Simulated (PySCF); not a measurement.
**PBE/cc-pVTZ run of AsH3 (arsine)**

Aim: the vertical singlet–triplet gap of AsH3 (arsine) at PBE/cc-pVTZ, from 2 runs. 

The calculation is run with PySCF 2.14.0.

1 further run of the same task is left out (set aside as unsound or not needed). Runs told in other sessions of the task aren't counted.

**What was measured.**

From NIST CCCBDB, for the gas: dipole moment 0.2 D.

The results are compared with them further down.

### Step 1. The molecule

AsH3: 4 atoms, total charge 0, spin state singlet. As SMILES, `[AsH3]`. Geometry: relaxed at PBE0-D4/def2-TZVP.

Bond lengths: As1–H2 1.522 Å, As1–H3 1.522 Å, As1–H4 1.522 Å. Angles: H2–As1–H3 92.0°, H2–As1–H4 92.0°, H3–As1–H4 92.0°.

### Step 2. A single-point energy at PBE/cc-pVTZ

input.py reads:

```python
from pyscf import gto, dft

mol = gto.M(
    atom='As -0.215800 0.487600 -0.346000; H 0.349900 0.630300 1.059400; H -1.068000 -0.705500 0.061100; H 0.933900 -0.412500 -0.774500',
    charge=0,
    verbose=3,
    max_memory=1860,
    basis='cc-pvtz',
)

mf = dft.RKS(mol, xc='pbe')
mf.grids.level = 5
mf.conv_tol = 1e-10
mf.kernel()
if not mf.converged:
    mf = mf.newton().run(mf.mo_coeff, mf.mo_occ)

e_tot = mf.e_tot
print('Final energy', e_tot)
```

The run is started by

```
$ OMP_NUM_THREADS=1 python input.py
```

The log of the run:

```text
converged SCF energy = -2237.35814219401
Final energy -2237.358142194014
```

Run time: 6.6 s. Hardware: 1 thread of Arm Neoverse V2, shared host; peak memory 0.4 GiB.

### Step 3. The triplet at the same level

start.xyz reads:

```xyz
4

As    -0.215800     0.487600    -0.346000
H      0.349900     0.630300     1.059400
H     -1.068000    -0.705500     0.061100
H      0.933900    -0.412500    -0.774500
```

run.py reads:

```python
from pyscf import gto, dft

molecule = gto.M(
    atom='start.xyz',
    spin=2,
    basis='cc-pvtz',
    verbose=4,
    max_memory=1860,
)

mf = dft.UKS(molecule, xc='pbe')
mf.grids.level = 5
mf.conv_tol = 1e-10
mf.kernel()
if not mf.converged:
    mf = mf.newton().run(mf.mo_coeff, mf.mo_occ)

energy = mf.e_tot
print('E = %.10f Eh' % energy)
```

The run is started by

```
$ OMP_NUM_THREADS=1 python run.py
```

The log of the run:

```text
PySCF version 2.14.0

[INPUT] num. atoms = 4
[INPUT] num. electrons = 36
[INPUT] charge = 0
[INPUT] spin (= nelec alpha-beta = 2S) = 2
[INPUT] symmetry False subgroup None
[INPUT] Mole.unit = angstrom
[INPUT] Symbol           X                Y                Z      unit          X                Y                Z       unit  Magmom
[INPUT]  1 As    -0.215800000000   0.487600000000  -0.346000000000 AA   -0.407802897681   0.921430458338  -0.653845239100 Bohr   0.0
[INPUT]  2 H      0.349900000000   0.630300000000   1.059400000000 AA    0.661215170985   1.191094376313   2.001975856364 Bohr   0.0
[INPUT]  3 H     -1.068000000000  -0.705500000000   0.061100000000 AA   -2.018227501035  -1.333201780881   0.115462266211 Bohr   0.0
[INPUT]  4 H      0.933900000000  -0.412500000000  -0.774500000000 AA    1.764815227731  -0.779512026383  -1.463592883476 Bohr   0.0

nuclear repulsion = 35.1531779532257
number of shells = 28
number of NR pGTOs = 159
number of NR cGTOs = 85
basis = cc-pvtz
ecp = {}

******** <class 'pyscf.dft.uks.UKS'> ********
method = UKS
initial guess = minao
damping factor = 0
level_shift factor = 0
DIIS = <class 'pyscf.scf.diis.CDIIS'>
diis_start_cycle = 1
diis_space = 8
diis_damp = 0
SCF conv_tol = 1e-10
SCF conv_tol_grad = None
SCF max_cycles = 50
direct_scf = True
direct_scf_tol = 1e-13
number electrons alpha = 19  beta = 17
XC library pyscf.dft.libxc version 7.0.0
    S. Lehtola, C. Steigemann, M. J.T. Oliveira, and M. A.L. Marques.,  SoftwareX 7, 1–5 (2018)
XC functionals = pbe
    J. P. Perdew, K. Burke, and M. Ernzerhof.,  Phys. Rev. Lett. 77, 3865 (1996)
    J. P. Perdew, K. Burke, and M. Ernzerhof.,  Phys. Rev. Lett. 78, 1396 (1997)
    J. P. Perdew, K. Burke, and M. Ernzerhof.,  Phys. Rev. Lett. 77, 3865 (1996)
    J. P. Perdew, K. Burke, and M. Ernzerhof.,  Phys. Rev. Lett. 78, 1396 (1997)
radial grids:
    Treutler-Ahlrichs [JCP 102, 346 (1995); DOI:10.1063/1.469408] (M4) radial grids

becke partition: Becke, JCP 88, 2547 (1988); DOI:10.1063/1.454033
pruning grids: <function nwchem_prune>
grids dens level: 5
symmetrized grids: False
atomic radii adjust function: <function treutler_atomic_radii_adjust>
small_rho_cutoff = 0
Set gradient conv threshold to 1e-05
tot grids = 115360
init E= -2236.51617153923

[... the frontier-level lines of each cycle are left out ...]



cycle= 1 E= -2237.12425040147  delta_E= -0.608  |g|= 0.275  |ddm|= 2.68


cycle= 2 E= -2237.10499440883  delta_E= 0.0193  |g|= 0.291  |ddm|= 3.46


cycle= 3 E= -2237.13400388065  delta_E= -0.029  |g|= 0.0827  |ddm|= 3.46


cycle= 4 E= -2237.1399467149  delta_E= -0.00594  |g|= 0.0409  |ddm|= 1.78


cycle= 5 E= -2237.13892232836  delta_E= 0.00102  |g|= 0.0492  |ddm|= 2.19


cycle= 6 E= -2237.14221153779  delta_E= -0.00329  |g|= 0.0117  |ddm|= 1.28


cycle= 7 E= -2237.14238784055  delta_E= -0.000176  |g|= 0.00528  |ddm|= 0.0493


cycle= 8 E= -2237.14241808222  delta_E= -3.02e-05  |g|= 0.00219  |ddm|= 0.0237


cycle= 9 E= -2237.14242308989  delta_E= -5.01e-06  |g|= 0.000692  |ddm|= 0.0198


cycle= 10 E= -2237.1424233783  delta_E= -2.88e-07  |g|= 0.000452  |ddm|= 0.00324


cycle= 11 E= -2237.14242357405  delta_E= -1.96e-07  |g|= 0.000387  |ddm|= 0.00641


cycle= 12 E= -2237.1424236973  delta_E= -1.23e-07  |g|= 0.000366  |ddm|= 0.00526


cycle= 13 E= -2237.14242386973  delta_E= -1.72e-07  |g|= 0.000294  |ddm|= 0.00537


cycle= 14 E= -2237.14242448117  delta_E= -6.11e-07  |g|= 0.000106  |ddm|= 0.0396


cycle= 15 E= -2237.14242455295  delta_E= -7.18e-08  |g|= 8.4e-05  |ddm|= 0.0105


cycle= 16 E= -2237.14242460421  delta_E= -5.13e-08  |g|= 2.1e-05  |ddm|= 0.0133


cycle= 17 E= -2237.14242460843  delta_E= -4.22e-09  |g|= 2.86e-06  |ddm|= 0.00478


cycle= 18 E= -2237.14242460847  delta_E= -4.37e-11  |g|= 9.84e-07  |ddm|= 0.000311


Extra cycle  E= -2237.14242460847  delta_E= 9.09e-13  |g|= 1.16e-06  |ddm|= 5.95e-06
converged SCF energy = -2237.14242460847  <S^2> = 2.0043481  2S+1 = 3.0028973
E = -2237.1424246085 Eh
```

Run time: 19 s. Hardware: 1 thread of Arm Neoverse V2, shared host; peak memory 0.42 GiB.

### Step 4. What came out

Level: PBE/cc-pVTZ.

```
                                        quantity           value
                           singlet: total energy  -2237.35814 Eh
                          singlet: dipole moment          0.35 D
                            singlet: HOMO energy        -6.72 eV
                            singlet: LUMO energy        -0.28 eV
                          singlet: HOMO–LUMO gap         6.44 eV
                           triplet: total energy  -2237.14242 Eh
                          triplet: dipole moment          0.11 D
     triplet: HOMO energy (highest over α and β)        -1.43 eV
                                   triplet: ⟨S²⟩           2.004
vertical energy of the triplet above the singlet        5.870 eV
```

At this shape the triplet lies 5.87 eV (135 kcal/mol) above the singlet. At PBE/cc-pVTZ: Experiment gives 0.20 D for the dipole moment (NIST CCCBDB), so the computed value is 0.15 D (73 %) too high.
